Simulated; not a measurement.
# FH9Si3Sn: trial inputs and their diagnosis

4 inputs were typed for FH9Si3Sn. Each is run as it stands; the log then has to tell whether the result can be used.

Method: the settings change from run to run; program: unnamed code, Gaussian basis.

## Step 1: The molecule

The structure was relaxed beforehand with PBE0-D4 in a triple-zeta def2 set. Sn takes a core potential in def2 sets; no spin-orbit term is included.

SMILES `[F][Sn]([SiH3])([SiH3])[SiH3]`, 14 atoms, charge 0, spin multiplicity 1.

Atoms are counted from 1 here; the program's logs count them from 0.

Bond lengths: F1–Sn2 1.949 Å, Sn2–Si3 2.573 Å, Sn2–Si4 2.573 Å, Sn2–Si5 2.573 Å, Si3–H6 1.485 Å, Si3–H7 1.488 Å, Si3–H8 1.485 Å, Si4–H9 1.485 Å, Si4–H10 1.488 Å, Si4–H11 1.485 Å, Si5–H12 1.485 Å, Si5–H13 1.488 Å, Si5–H14 1.485 Å. Angles: F1–Sn2–Si3 103.4°, F1–Sn2–Si4 103.4°, F1–Sn2–Si5 103.4°, Si3–Sn2–Si4 114.8°, Si3–Sn2–Si5 114.8°, Si4–Sn2–Si5 114.8°, Sn2–Si3–H6 110.0°, Sn2–Si3–H7 108.6°, Sn2–Si3–H8 110.0°, H6–Si3–H7 109.2°, H6–Si3–H8 109.8°, H7–Si3–H8 109.2°, Sn2–Si4–H9 110.1°, Sn2–Si4–H10 108.6°, Sn2–Si4–H11 110.1°, H9–Si4–H10 109.2°, H9–Si4–H11 109.8°, H10–Si4–H11 109.2° and more.

## Step 2: Attempt 1

Contents of in.yaml:

```yaml
crystal:
  periodic: [false, false, false]
  atoms:
    - {symbol: F, position_ang: [-2.133330, -1.051175, 0.363732]}
    - {symbol: Sn, position_ang: [-0.404613, -0.200812, 0.070746]}
    - {symbol: Si, position_ang: [0.493837, 0.161958, 2.454132]}
    - {symbol: Si, position_ang: [-1.006573, 1.956837, -1.194827]}
    - {symbol: Si, position_ang: [0.888453, -1.938998, -1.317099]}
    - {symbol: H, position_ang: [-0.428687, 1.040659, 3.217760]}
    - {symbol: H, position_ang: [1.827904, 0.814923, 2.364824]}
    - {symbol: H, position_ang: [0.635612, -1.143185, 3.148970]}
    - {symbol: H, position_ang: [-1.898835, 2.803656, -0.362319]}
    - {symbol: H, position_ang: [0.247476, 2.704417, -1.482174]}
    - {symbol: H, position_ang: [-1.680344, 1.624560, -2.476202]}
    - {symbol: H, position_ang: [1.033520, -3.200696, -0.546769]}
    - {symbol: H, position_ang: [2.239515, -1.394549, -1.620878]}
    - {symbol: H, position_ang: [0.173168, -2.206994, -2.590996]}
basis:
  gaussian: {orbitals: STO-3G, fitting: {mean_field: cc-pVTZ-jkfit}}
magnetization: {spin_polarized: false, initial_magnetization: 2}
hamiltonian: {xc: {name: r2SCAN50}, dispersion: d3bjatm}
```

Command:

```sh
dft run in.yaml --threads 4 --pin off --events-out ev --progress --plain --max-ram 11315MiB
```

What it wrote:

```text
Functional definition: r2SCAN50
  name "r2SCAN50"
  cite "Bursch, Neugebauer, Ehlert & Grimme, J. Chem. Phys. 156, 134105 (2022) doi:10.1063/5.0086040"
  cite "Furness, Kaplan, Ning, Perdew & Sun, J. Phys. Chem. Lett. 11, 8208 (2020) doi:10.1021/acs.jpclett.0c02405"
  cite "Furness, Kaplan, Ning, Perdew & Sun, J. Phys. Chem. Lett. 11, 9248 (2020) doi:10.1021/acs.jpclett.0c03077"
  parent r2scan
  parameter a = 0.5
  parameter k0 = 0.174
  parameter k1 = 0.065
  parameter a1 = 4.9479
  exchange = (1 - a)*r2scan_x(k0 = k0, k1 = k1, a1 = a1) + a*exact_x
  correlation = r2scan_c
Error: <dir> the basis set cc-pVTZ-JKFIT has no functions for Sn
```

It took 0.25 s on 4 threads of Arm Neoverse V2, shared host.

**Diagnosis.** Refused before any calculation. The fitting set named has no entry for an element of this molecule. Cure: leave the fitting key out, or name a set that covers all elements and suits the basis. The input also asks for charge 0 and multiplicity 3, not those of the species named; set them back first.

## Step 3: Attempt 2

Contents of in.yaml:

```yaml
crystal:
  periodic: [false, false, false]
  atoms:
    - {symbol: F, position_ang: [-2.278082, -1.022180, 0.390350]}
    - {symbol: Sn, position_ang: [-0.294824, -0.258565, 0.264372]}
    - {symbol: Si, position_ang: [0.462077, 0.130078, 2.438223]}
    - {symbol: Si, position_ang: [-0.892415, 1.992890, -1.286507]}
    - {symbol: Si, position_ang: [0.760425, -1.871119, -1.299113]}
    - {symbol: H, position_ang: [-0.009886, 1.286987, 3.031122]}
    - {symbol: H, position_ang: [1.861521, 0.816004, 2.288609]}
    - {symbol: H, position_ang: [0.785804, -1.133135, 3.047981]}
    - {symbol: H, position_ang: [-1.776523, 2.993416, -0.418906]}
    - {symbol: H, position_ang: [0.142703, 2.903923, -1.561138]}
    - {symbol: H, position_ang: [-1.680475, 1.855245, -2.381462]}
    - {symbol: H, position_ang: [0.817616, -3.412937, -0.766787]}
    - {symbol: H, position_ang: [2.284234, -1.400379, -1.675181]}
    - {symbol: H, position_ang: [0.269172, -2.232532, -2.780329]}
basis:
  gaussian: {orbitals: def2-TZVPD, fitting: {mean_field: def2-universal-jkfit}}
hamiltonian: {xc: {name: PBE1PBE}}
output: {forces: true}
```

The command is unchanged.

What it wrote:

```text
Error: YAML parse error: error: line 20 column 19: hamiltonian.xc: no functional is named "PBE1PBE"; the names, which are not case-sensitive, are SVWN5, SPW92, PBE, PBE0, PBEsol, revPBE, revPBE0, RPBE, rPW86-PBE, HSE06, wPBEh, LC-wPBE, HISS, HF, BLYP, B3LYP, B3LYP5, BHLYP, CAM-B3LYP, r2SCAN, r2SCANh, r2SCAN0, r2SCAN50, B97, wB97, wB97X, wB97X-V, B97M-V, wB97M-V, B2PLYP, B2GP-PLYP, PBE0-DH, PBE-QIDH
  --> <input>:20:19
   |
18 | basis:
19 |   gaussian: {orbitals: def2-TZVPD, fitting: {mean_field: def2-universal-jkfit}}
20 | hamiltonian: {xc: {name: PBE1PBE}}
   |                   ^ hamiltonian.xc: no functional is named "PBE1PBE"; the names, which are not case-sensitive, are SVWN5, SPW92, PBE, PBE0, PBEsol, revPBE, revPBE0, RPBE, rPW86-PBE, HSE06, wPBEh, LC-wPBE, HISS, HF, BLYP, B3LYP, B3LYP5, BHLYP, CAM-B3LYP, r2SCAN, r2SCANh, r2SCAN0, r2SCAN50, B97, wB97, wB97X, wB97X-V, B97M-V, wB97M-V, B2PLYP, B2GP-PLYP, PBE0-DH, PBE-QIDH
21 | output: {forces: true}
   |
```

It took 0.05 s on 4 threads of Arm Neoverse V2, shared host.

What is wrong: The program refused the input. The method's name isn't one that the program takes here. Its coordinates are also moved off the relaxed structure (shortest distance 1.36 Å, against 1.49 Å), and have to be restored too. To mend it, name a functional that the program knows.

## Step 4: Attempt 3

Contents of in.yaml:

```yaml
crystal:
  periodic: [false, false, false]
  atoms:
    - {symbol: F, position_ang: [-4.031411, -1.986434, 0.687354]}
    - {symbol: Sn, position_ang: [-0.764608, -0.379479, 0.133690]}
    - {symbol: Si, position_ang: [0.933216, 0.306056, 4.637639]}
    - {symbol: Si, position_ang: [-1.902147, 3.697887, -2.257896]}
    - {symbol: Si, position_ang: [1.678933, -3.664177, -2.488957]}
    - {symbol: H, position_ang: [-0.810100, 1.966561, 6.080687]}
    - {symbol: H, position_ang: [3.454240, 1.539981, 4.468872]}
    - {symbol: H, position_ang: [1.201133, -2.160307, 5.950694]}
    - {symbol: H, position_ang: [-3.588280, 5.298144, -0.684683]}
    - {symbol: H, position_ang: [0.467662, 5.110610, -2.800905]}
    - {symbol: H, position_ang: [-3.175391, 3.069975, -4.679345]}
    - {symbol: H, position_ang: [1.953071, -6.048441, -1.033243]}
    - {symbol: H, position_ang: [4.232071, -2.635317, -3.063016]}
    - {symbol: H, position_ang: [0.327240, -4.170616, -4.896274]}
basis:
  gaussian: {orbitals: STO-3G, final_grid: {core_spheres: 8, valence_spheres: 7, degree: 23}, nuclear_model: gaussian}
magnetization: {spin_polarized: true, initial_magnetization: 2}
hamiltonian: {xc: {name: r2SCANh}}
output: {forces: true}
```

Launched as before.

What it wrote:

```text
Functional definition: r2SCANh
  name "r2SCANh"
  cite "Bursch, Neugebauer, Ehlert & Grimme, J. Chem. Phys. 156, 134105 (2022) doi:10.1063/5.0086040"
  cite "Furness, Kaplan, Ning, Perdew & Sun, J. Phys. Chem. Lett. 11, 8208 (2020) doi:10.1021/acs.jpclett.0c02405"
  cite "Furness, Kaplan, Ning, Perdew & Sun, J. Phys. Chem. Lett. 11, 9248 (2020) doi:10.1021/acs.jpclett.0c03077"
  parent r2scan
  parameter a = 0.1
  parameter k0 = 0.174
  parameter k1 = 0.065
  parameter a1 = 4.9479
  exchange = (1 - a)*r2scan_x(k0 = k0, k1 = k1, a1 = a1) + a*exact_x
  correlation = r2scan_c
797 factors; integrals over basis functions are off by at most 2.5e-5 eV
mean field evaluation 1: about -188396.8871 eV, gradient 3.5e1 eV
mean field evaluation 2: about -187917.5434 eV, gradient 3.9e1 eV
mean field evaluation 4: about -188385.6215 eV, gradient 4.6e1 eV
mean field evaluation 8: about -188447.8171 eV, gradient 5.6e0 eV
mean field evaluation 16: about -188458.5718 eV, gradient 2.4e-3 eV
mean field evaluation 32: about -188458.5798 eV, gradient 2.0e-1 eV
mean field evaluation 64: about -188458.6043 eV, gradient 4.0e-4 eV
mean field evaluation 96: about -188458.3197 eV, gradient 2.6e-2 eV
mean field evaluation 128: about -188457.6053 eV, gradient 1.6e-2 eV
mean field evaluation 160: about -188446.7335 eV, gradient 7.0e0 eV
mean field evaluation 192: about -188458.6045 eV, gradient 1.1e-4 eV
mean field evaluation 224: about -188458.5810 eV, gradient 2.6e-1 eV
mean field evaluation 256: about -188458.4917 eV, gradient 1.8e-2 eV
mean field evaluation 288: about -188454.4506 eV, gradient 6.6e0 eV
mean field evaluation 320: about -188453.4705 eV, gradient 6.8e0 eV
mean field evaluation 352: about -188458.5911 eV, gradient 1.2e-1 eV
mean field evaluation 384: about -188458.4968 eV, gradient 1.2e-3 eV
mean field -188458.60450085 eV, -6925.7259735759 hartree, gradient 1.6e-7 eV, S^2 8.210163; 21 other end points of the search recorded, 0 dependent functions left out
the calculation of the forces begins
reference -188458.60451369 eV, -6925.7259740478 hartree; 56, 54 occupied and 12, 14 virtual orbitals, 797 factors
Total energy: -188458.60451369 eV, -6925.7259740478 hartree
Atom 0 at    -4.031411    -1.986434     0.687354 Å, force     0.112826     0.055734    -0.019053 eV/Å
Atom 1 at    -0.764608    -0.379479     0.133690 Å, force    -0.052017    -0.025236     0.009092 eV/Å
Atom 2 at     0.933216     0.306056     4.637639 Å, force     0.416110     0.168400     1.087129 eV/Å
Atom 3 at    -1.902147     3.697887    -2.257896 Å, force    -0.267235     0.988131    -0.578728 eV/Å
Atom 4 at     1.678933    -3.664177    -2.488957 Å, force     0.597299    -0.789182    -0.635053 eV/Å
Atom 5 at    -0.810100     1.966561     6.080687 Å, force     0.643946    -0.642335    -0.602873 eV/Å
Atom 6 at     3.454240     1.539981     4.468872 Å, force    -0.966959    -0.471441     0.006936 eV/Å
Atom 7 at     1.201133    -2.160307     5.950694 Å, force    -0.123362     0.932322    -0.553012 eV/Å
Atom 8 at    -3.588280     5.298144    -0.684683 Å, force     0.654636    -0.658664    -0.571462 eV/Å
Atom 9 at     0.467662     5.110610    -2.800905 Å, force    -0.875155    -0.580757     0.233339 eV/Å
Atom 10 at    -3.175391     3.069975    -4.679345 Å, force     0.497243     0.191319     0.951112 eV/Å
Atom 11 at     1.953071    -6.048441    -1.033243 Å, force    -0.134496     0.946464    -0.523782 eV/Å
Atom 12 at     4.232071    -2.635317    -3.063016 Å, force    -0.988275    -0.345395     0.247830 eV/Å
Atom 13 at     0.327240    -4.170616    -4.896274 Å, force     0.485441     0.230640     0.948524 eV/Å
Dipole moment:    -0.210629    -0.104468     0.035559 e Å
```

Wall time 70 s (4 threads of Arm Neoverse V2, shared host).

What is wrong: It ended without an error, which proves nothing about the input. The coordinates are in bohr but typed as ångström. The shortest distance is 2.81 Å (Si5–H14), against 1.49 Å in the relaxed molecule. It also asks for charge 0 and multiplicity 3, another species or state than the molecule above. Its energy is no property of the relaxed molecule. To mend it, take the coordinates from the file in ångström, and set charge and spin to those of the species named.

## Step 5: Attempt 4

Contents of in.yaml:

```yaml
crystal:
  periodic: [false, false, false]
  atoms:
    - {symbol: Xx, position_ang: [-2.137571, -1.012059, 0.398624]}
    - {symbol: Sn, position_ang: [-0.353634, -0.191983, 0.071851]}
    - {symbol: Si, position_ang: [0.503018, 0.201417, 2.508092]}
    - {symbol: Si, position_ang: [-0.968030, 1.963356, -1.180492]}
    - {symbol: Si, position_ang: [0.897706, -1.888475, -1.307022]}
    - {symbol: H, position_ang: [-0.426201, 1.077299, 3.223792]}
    - {symbol: H, position_ang: [1.852184, 0.776565, 2.306846]}
    - {symbol: H, position_ang: [0.618835, -1.117551, 3.131897]}
    - {symbol: H, position_ang: [-1.879083, 2.763813, -0.362715]}
    - {symbol: H, position_ang: [0.304306, 2.696167, -1.465517]}
    - {symbol: H, position_ang: [-1.734274, 1.651696, -2.517165]}
    - {symbol: H, position_ang: [0.993560, -3.211463, -0.480297]}
    - {symbol: H, position_ang: [2.269557, -1.383541, -1.653436]}
    - {symbol: H, position_ang: [0.122510, -2.167748, -2.627336]}
basis:
  gaussian: {orbitals: STO-3G}
hamiltonian: {xc: {name: LC-wPBE}}
```

Launched as before.

What it wrote:

```text
Error: YAML parse error: error: line 4 column 16: `Xx` is not an element symbol (H … Og, case-exact)
 --> <input>:4:16
  |
2 |   periodic: [false, false, false]
3 |   atoms:
4 |     - {symbol: Xx, position_ang: [-2.137571, -1.012059, 0.398624]}
  |                ^ `Xx` is not an element symbol (H … Og, case-exact)
5 |     - {symbol: Sn, position_ang: [-0.353634, -0.191983, 0.071851]}
6 |     - {symbol: Si, position_ang: [0.503018, 0.201417, 2.508092]}
  |
```

Wall time 0.05 s (4 threads of Arm Neoverse V2, shared host).

**Diagnosis.** Refused before any calculation. An element symbol is wrong. Its coordinates are also moved off the relaxed structure (shortest distance 1.46 Å, against 1.49 Å), and have to be restored too. To mend it, correct the symbol.

## Step 6: How the tries ended

```csv
attempt,level,ended,cause,time
1,r2SCAN50/STO-3G,refused,the fitting set named has no entry for an element of this molecule,0.25 s
2,PBE1PBE/def2-TZVPD,refused,the method's name isn't one that the program takes here,0.05 s
3,r2SCANh/STO-3G,converged,the coordinates are in bohr but typed as ångström,70 s
4,LC-wPBE/STO-3G,refused,an element symbol is wrong,0.05 s
```

3 refused, 1 converged. A refusal costs next to no computing time. The dangerous case is the input that converges on a wrong geometry, charge, spin, basis or grid: often only a look at the input shows it.
